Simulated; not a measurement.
# GeO₂ (singlet): the correlation ladder, cc-pVDZ, part 2 of 2

Gaussian basis; cc-pVDZ, core rule «outside noble gas», up to 16 orbitals frozen.

## Step 7: CCSDT(Q) on RHF

Contents of in.yaml:

```yaml
crystal:
  periodic: [false, false, false]
  atoms:
    - {symbol: O, position_ang: [0.000000, -0.757817, 1.351907]}
    - {symbol: Ge, position_ang: [0.000000, 0.333827, 0.000000]}
    - {symbol: O, position_ang: [0.000000, -0.757817, -1.351907]}
basis:
  gaussian: {orbitals: cc-pVDZ}
magnetization: {spin_polarized: false}
correlation: {method: ccsdt_q, electrons: outside_noble_gas}
```

Command:

```console
$ dft run in.yaml --threads 1 --pin off --events-out ev --progress --plain --max-ram 2393MiB
```

The log of the run, shortened:

```text
Functional definition: HF
  name "HF"
  cite "Fock, Z. Phys. 61, 126 (1930) doi:10.1007/BF01340294"
  parent pbe
[...]
1020 factors; integrals over basis functions are off by at most 1.3e-7 eV
[...]
mean field -60541.78587442 eV, -2224.8695941887 hartree, gradient 2.2e-6 eV, S^2 0.000000; 9 other end points of the search recorded, 0 dependent functions left out; unrestricted orbitals would lower it
[...]
determinant -60541.78587442 eV, -2224.8695941887 hartree, with singles and doubles -60555.44297046 eV, -2225.3714832110 hartree
determinant -60539.85628020 eV, -2224.7986829090 hartree, with singles and doubles -60554.02517266 eV, -2225.3193801030 hartree
determinant -60539.24632365 eV, -2224.7762674190 hartree, with singles and doubles -60553.24512528 eV, -2225.2907138905 hartree
unrestricted determinant -60545.35830727 eV, -2225.0008786744 hartree, S^2 1.0292
16 core orbitals not correlated: weight in the atoms' cores, before any rotation towards them, 0.993 or more for the frozen orbitals, at most 0.006 for the correlated occupied ones
reference -60541.78587442 eV, -2224.8695941887 hartree; 8, 8 occupied and 31, 31 virtual orbitals, 1020 factors
second order -13.78820667 eV of doubles, -0.00000000 eV of singles
cycle   1  -12.37420165 eV  change     1.4e0 eV  update   2.5e-1
[...]
cycle  34  -14.62839604 eV  change   -7.5e-7 eV  update   8.1e-7
perturbative correction -0.26032250 eV, -0.0095666756 hartree
Total energy: -60556.67459297 eV, -2225.4167445032 hartree
```

Wall time 33 s (1 thread of Arm Neoverse V1, shared host); peak memory 0.29 GiB.

From the report: correlation -14.8887 eV; T1 0.061; largest double amplitude 0.43.

## Step 8: CCSDT(Q) on UHF

Edit in.yaml of step 7 so:

```diff
@@ -8,3 +8,3 @@
   gaussian: {orbitals: cc-pVDZ}
-magnetization: {spin_polarized: false}
+magnetization: {spin_polarized: true, initial_magnetization: 0}
 correlation: {method: ccsdt_q, electrons: outside_noble_gas}
```

Same command.

The log of the run, shortened:

```text
Functional definition: HF
  name "HF"
  cite "Fock, Z. Phys. 61, 126 (1930) doi:10.1007/BF01340294"
  parent pbe
[...]
1020 factors; integrals over basis functions are off by at most 1.3e-7 eV
[...]
mean field -60545.35830727 eV, -2225.0008786744 hartree, gradient 2.5e-6 eV, S^2 1.029193; 28 other end points of the search recorded, 0 dependent functions left out
determinant -60545.35830727 eV, -2225.0008786744 hartree, with singles and doubles -60556.02345274 eV, -2225.3928155413 hartree
determinant -60544.82188978 eV, -2224.9811656951 hartree, with singles and doubles -60555.29212741 eV, -2225.3659398311 hartree
determinant -60544.19593660 eV, -2224.9581623401 hartree, with singles and doubles -60554.45214762 eV, -2225.3350711433 hartree
determinant -60544.07686197 eV, -2224.9537864280 hartree, with singles and doubles -60555.32674725 eV, -2225.3672120867 hartree
[...]
determinant -60545.35830727 eV, -2225.0008786744 hartree, with singles and doubles -60556.11042851 eV, -2225.3960118417 hartree
determinant -60542.99964260 eV, -2224.9141993466 hartree, with singles and doubles -60555.52118008 eV, -2225.3743573614 hartree
16 core orbitals not correlated: weight in the atoms' cores, before any rotation towards them, 0.985 or more for the frozen orbitals, at most 0.012 for the correlated occupied ones
reference -60545.35830727 eV, -2225.0008786744 hartree; 8, 8 occupied and 31, 31 virtual orbitals, 1020 factors
second order -9.63572336 eV of doubles, -0.00000000 eV of singles
cycle   1  -10.06954200 eV  change   -4.3e-1 eV  update   1.2e-1
[...]
cycle  64  -11.24638279 eV  change   -1.5e-7 eV  update   1.9e-7
perturbative correction -0.10622218 eV, -0.0039035931 hartree
WARN: the results are in doubt because among natural orbitals the method converges to other amplitudes
Total energy: -60556.71091224 eV, -2225.4180792118 hartree
In doubt: among natural orbitals the method converges to other amplitudes
```

Run time: 2.8 min. Hardware: 1 thread of Arm Neoverse V1, shared host; peak memory 0.71 GiB.

From the report: ⟨S²⟩ of the determinant 1.029 (pure singlet: 0.00); correlation -11.3526 eV; T1 0.091; largest double amplitude 0.12. The determinant is far from a pure spin state, so its energy mixes those of several spin states (harmless only where they are near-degenerate, as at dissociation). The program marks this result as in doubt; its last lines say why.

## Step 9: CASSCF and MRCISD+Q, 12 electrons in 10 orbitals

Edit in.yaml of step 8 so:

```diff
@@ -8,3 +8,2 @@
   gaussian: {orbitals: cc-pVDZ}
-magnetization: {spin_polarized: true, initial_magnetization: 0}
-correlation: {method: ccsdt_q, electrons: outside_noble_gas}
+correlation: {method: fic_mrcisd_q, electrons: outside_noble_gas, active_space: {window: {electrons: 12, orbitals: 10}, shells: [{species: Ge, l: s, shell: 4}, {species: Ge, l: p, shell: 4}, {species: O, l: p, shell: 2}]}}
```

The command is unchanged.

The log of the run, shortened:

```text
Functional definition: HF
  name "HF"
  cite "Fock, Z. Phys. 61, 126 (1930) doi:10.1007/BF01340294"
  parent pbe
[...]
1020 factors; integrals over basis functions are off by at most 1.3e-7 eV
[...]
mean field -60541.78587442 eV, -2224.8695941887 hartree, gradient 2.2e-6 eV, S^2 0.000000; 9 other end points of the search recorded, 0 dependent functions left out; unrestricted orbitals would lower it
reference -60541.78587442 eV, -2224.8695941887 hartree; 24, 24 occupied and 31, 31 virtual orbitals, 1020 factors
state -60547.65743436 eV, -2225.0853700365 hartree
contracted CI cycle   1: correlation 0.00000000 eV, 0.0000000000 hartree, residual 3.12e1 eV
contracted CI cycle   2: correlation -7.84648817 eV, -0.2883531217 hartree, residual 5.19e0 eV
contracted CI cycle   3: correlation -8.10860278 eV, -0.2979856561 hartree, residual 1.14e0 eV
contracted CI cycle   4: correlation -8.12252801 eV, -0.2984973987 hartree, residual 3.19e-1 eV
contracted CI cycle   5: correlation -8.12358747 eV, -0.2985363331 hartree, residual 1.04e-1 eV
contracted CI cycle   6: correlation -8.12369826 eV, -0.2985404047 hartree, residual 3.40e-2 eV
contracted CI cycle   7: correlation -8.12371046 eV, -0.2985408529 hartree, residual 1.08e-2 eV
contracted CI cycle   8: correlation -8.12371163 eV, -0.2985408961 hartree, residual 3.41e-3 eV
contracted CI cycle   9: correlation -8.12371175 eV, -0.2985409002 hartree, residual 9.57e-4 eV
state -60547.65743436 eV, -2225.0853700365 hartree; corrected -60556.46686433 eV, -2225.4091106167 hartree
Total energy: -60556.46686433 eV, -2225.4091106167 hartree
Checks for a lower state left out: starts, orbital_swaps
```

It took 16 s on 1 thread of Arm Neoverse V1, shared host; peak memory 0.58 GiB.

From the report: 11,100 determinants; active occupations 1.98, 1.97, 1.96, 1.95, 1.94, 1.67, 0.36, 0.08, 0.04, 0.04.

## Step 10: CASSCF and NEVPT2, 12 electrons in 10 orbitals

Contents of in.yaml:

```yaml
crystal:
  periodic: [false, false, false]
  atoms:
    - {symbol: O, position_ang: [0.000000, -0.757817, 1.351907]}
    - {symbol: Ge, position_ang: [0.000000, 0.333827, 0.000000]}
    - {symbol: O, position_ang: [0.000000, -0.757817, -1.351907]}
basis:
  gaussian: {orbitals: cc-pVDZ}
correlation: {method: sc_nevpt2, electrons: outside_noble_gas, active_space: {window: {electrons: 12, orbitals: 10}, shells: [{species: Ge, l: s, shell: 4}, {species: Ge, l: p, shell: 4}, {species: O, l: p, shell: 2}]}}
```

Launched as before.

The log of the run, shortened:

```text
Functional definition: HF
  name "HF"
  cite "Fock, Z. Phys. 61, 126 (1930) doi:10.1007/BF01340294"
  parent pbe
[...]
1020 factors; integrals over basis functions are off by at most 1.3e-7 eV
[...]
mean field -60541.78587442 eV, -2224.8695941887 hartree, gradient 2.2e-6 eV, S^2 0.000000; 9 other end points of the search recorded, 0 dependent functions left out; unrestricted orbitals would lower it
reference -60541.78587442 eV, -2224.8695941887 hartree; 24, 24 occupied and 31, 31 virtual orbitals, 1020 factors
state -60547.65743436 eV, -2225.0853700365 hartree
state -60547.65743436 eV, -2225.0853700365 hartree; corrected -60555.42418054 eV, -2225.3707926940 hartree
Total energy: -60555.42418054 eV, -2225.3707926940 hartree
Checks for a lower state left out: starts, orbital_swaps
```

Run time: 12 s. Hardware: 1 thread of Arm Neoverse V1, shared host.

From the report: 11,100 determinants; active occupations 1.98, 1.97, 1.96, 1.95, 1.94, 1.67, 0.36, 0.08, 0.04, 0.04.

## Step 11: How many determinants matter

Natural occupations of the CASSCF valence state about the gap (report; correlated orbitals 2 to 10): 1.969, 1.964, 1.946, 1.941, 1.671, 0.362, 0.083, 0.042, 0.039. The count of effectively unpaired electrons, Σ n²(2 − n)², is 0.73; a single determinant of this spin has 0.

## Step 12: All levels against the top one

No level here is safe as a reference; RCCSDT(Q) serves as a yardstick only. Rows without a time come out of other runs: HF, MP2 and CCSD of CCSD(T), CCSDT of CCSDT(Q), CASSCF and MRCISD of the multireference runs. The times of RCCSD(T), UCCSD(T) include forces.

```csv
method,energy from the lowest RHF (meV),from RCCSDT(Q) (meV),time
RHF,0.0,+14889.2,
UHF,-3572.5,+11316.7,
RMP2,-13788.2,+1101.0,
UMP2,-13208.2,+1681.0,
RCCSD,-13672.3,+1216.9,
UCCSD,-14324.6,+564.6,
RCCSD(T),-14581.1,+308.1,13 s
UCCSD(T),-14680.7,+208.5,38 s
BCCD(T),-14585.2,+304.0,13 s
RCCSDT,-14628.9,+260.3,
UCCSDT,-14819.3,+69.9,
RCCSDT(Q),-14889.2,0,33 s
UCCSDT(Q),-14925.5,-36.3,2.8 min
CASSCF valence,-5872.0,+9017.2,
NEVPT2 valence,-13638.8,+1250.4,12 s
MRCISD valence,-13995.8,+893.4,
MRCISD+Q valence,-14681.5,+207.7,16 s
```

Among the levels timed on like hardware and quicker than the yardstick, those that no quicker one beats, quickest first: NEVPT2 valence (12 s, +1250.4 meV); BCCD(T) (13 s, +304.0 meV); MRCISD+Q valence (16 s, +207.7 meV).

Not comparable, so not listed: CISD (they don't share determinant, frozen orbitals or solution with the rows shown, or repeat one).


## Step 13: Results

What follows sums up all 2 parts.

```
                       quantity        value
 RCCSDT(Q) below the RHF energy  -14.8892 eV
            RMP2 from RCCSDT(Q)  +1101.0 meV
            UMP2 from RCCSDT(Q)  +1681.0 meV
           RCCSD from RCCSDT(Q)  +1216.9 meV
        RCCSD(T) from RCCSDT(Q)   +308.1 meV
        UCCSD(T) from RCCSDT(Q)   +208.5 meV
       UCCSDT(Q) from RCCSDT(Q)    -36.3 meV
  NEVPT2 valence from RCCSDT(Q)  +1250.4 meV
MRCISD+Q valence from RCCSDT(Q)   +207.7 meV
                  T1 diagnostic        0.050
 effectively unpaired electrons         0.73
```

RCCSD(T) lands +308.1 meV from the yardstick (2.1 % of the correlation energy). CCSD(T) misses by +308.1 meV on the restricted determinant and by +208.5 meV on the unrestricted one; the two need not hold the same state or core. The occupations show some static correlation. Warnings: restricted reference is unstable; spin contamination; large T1 diagnostic.
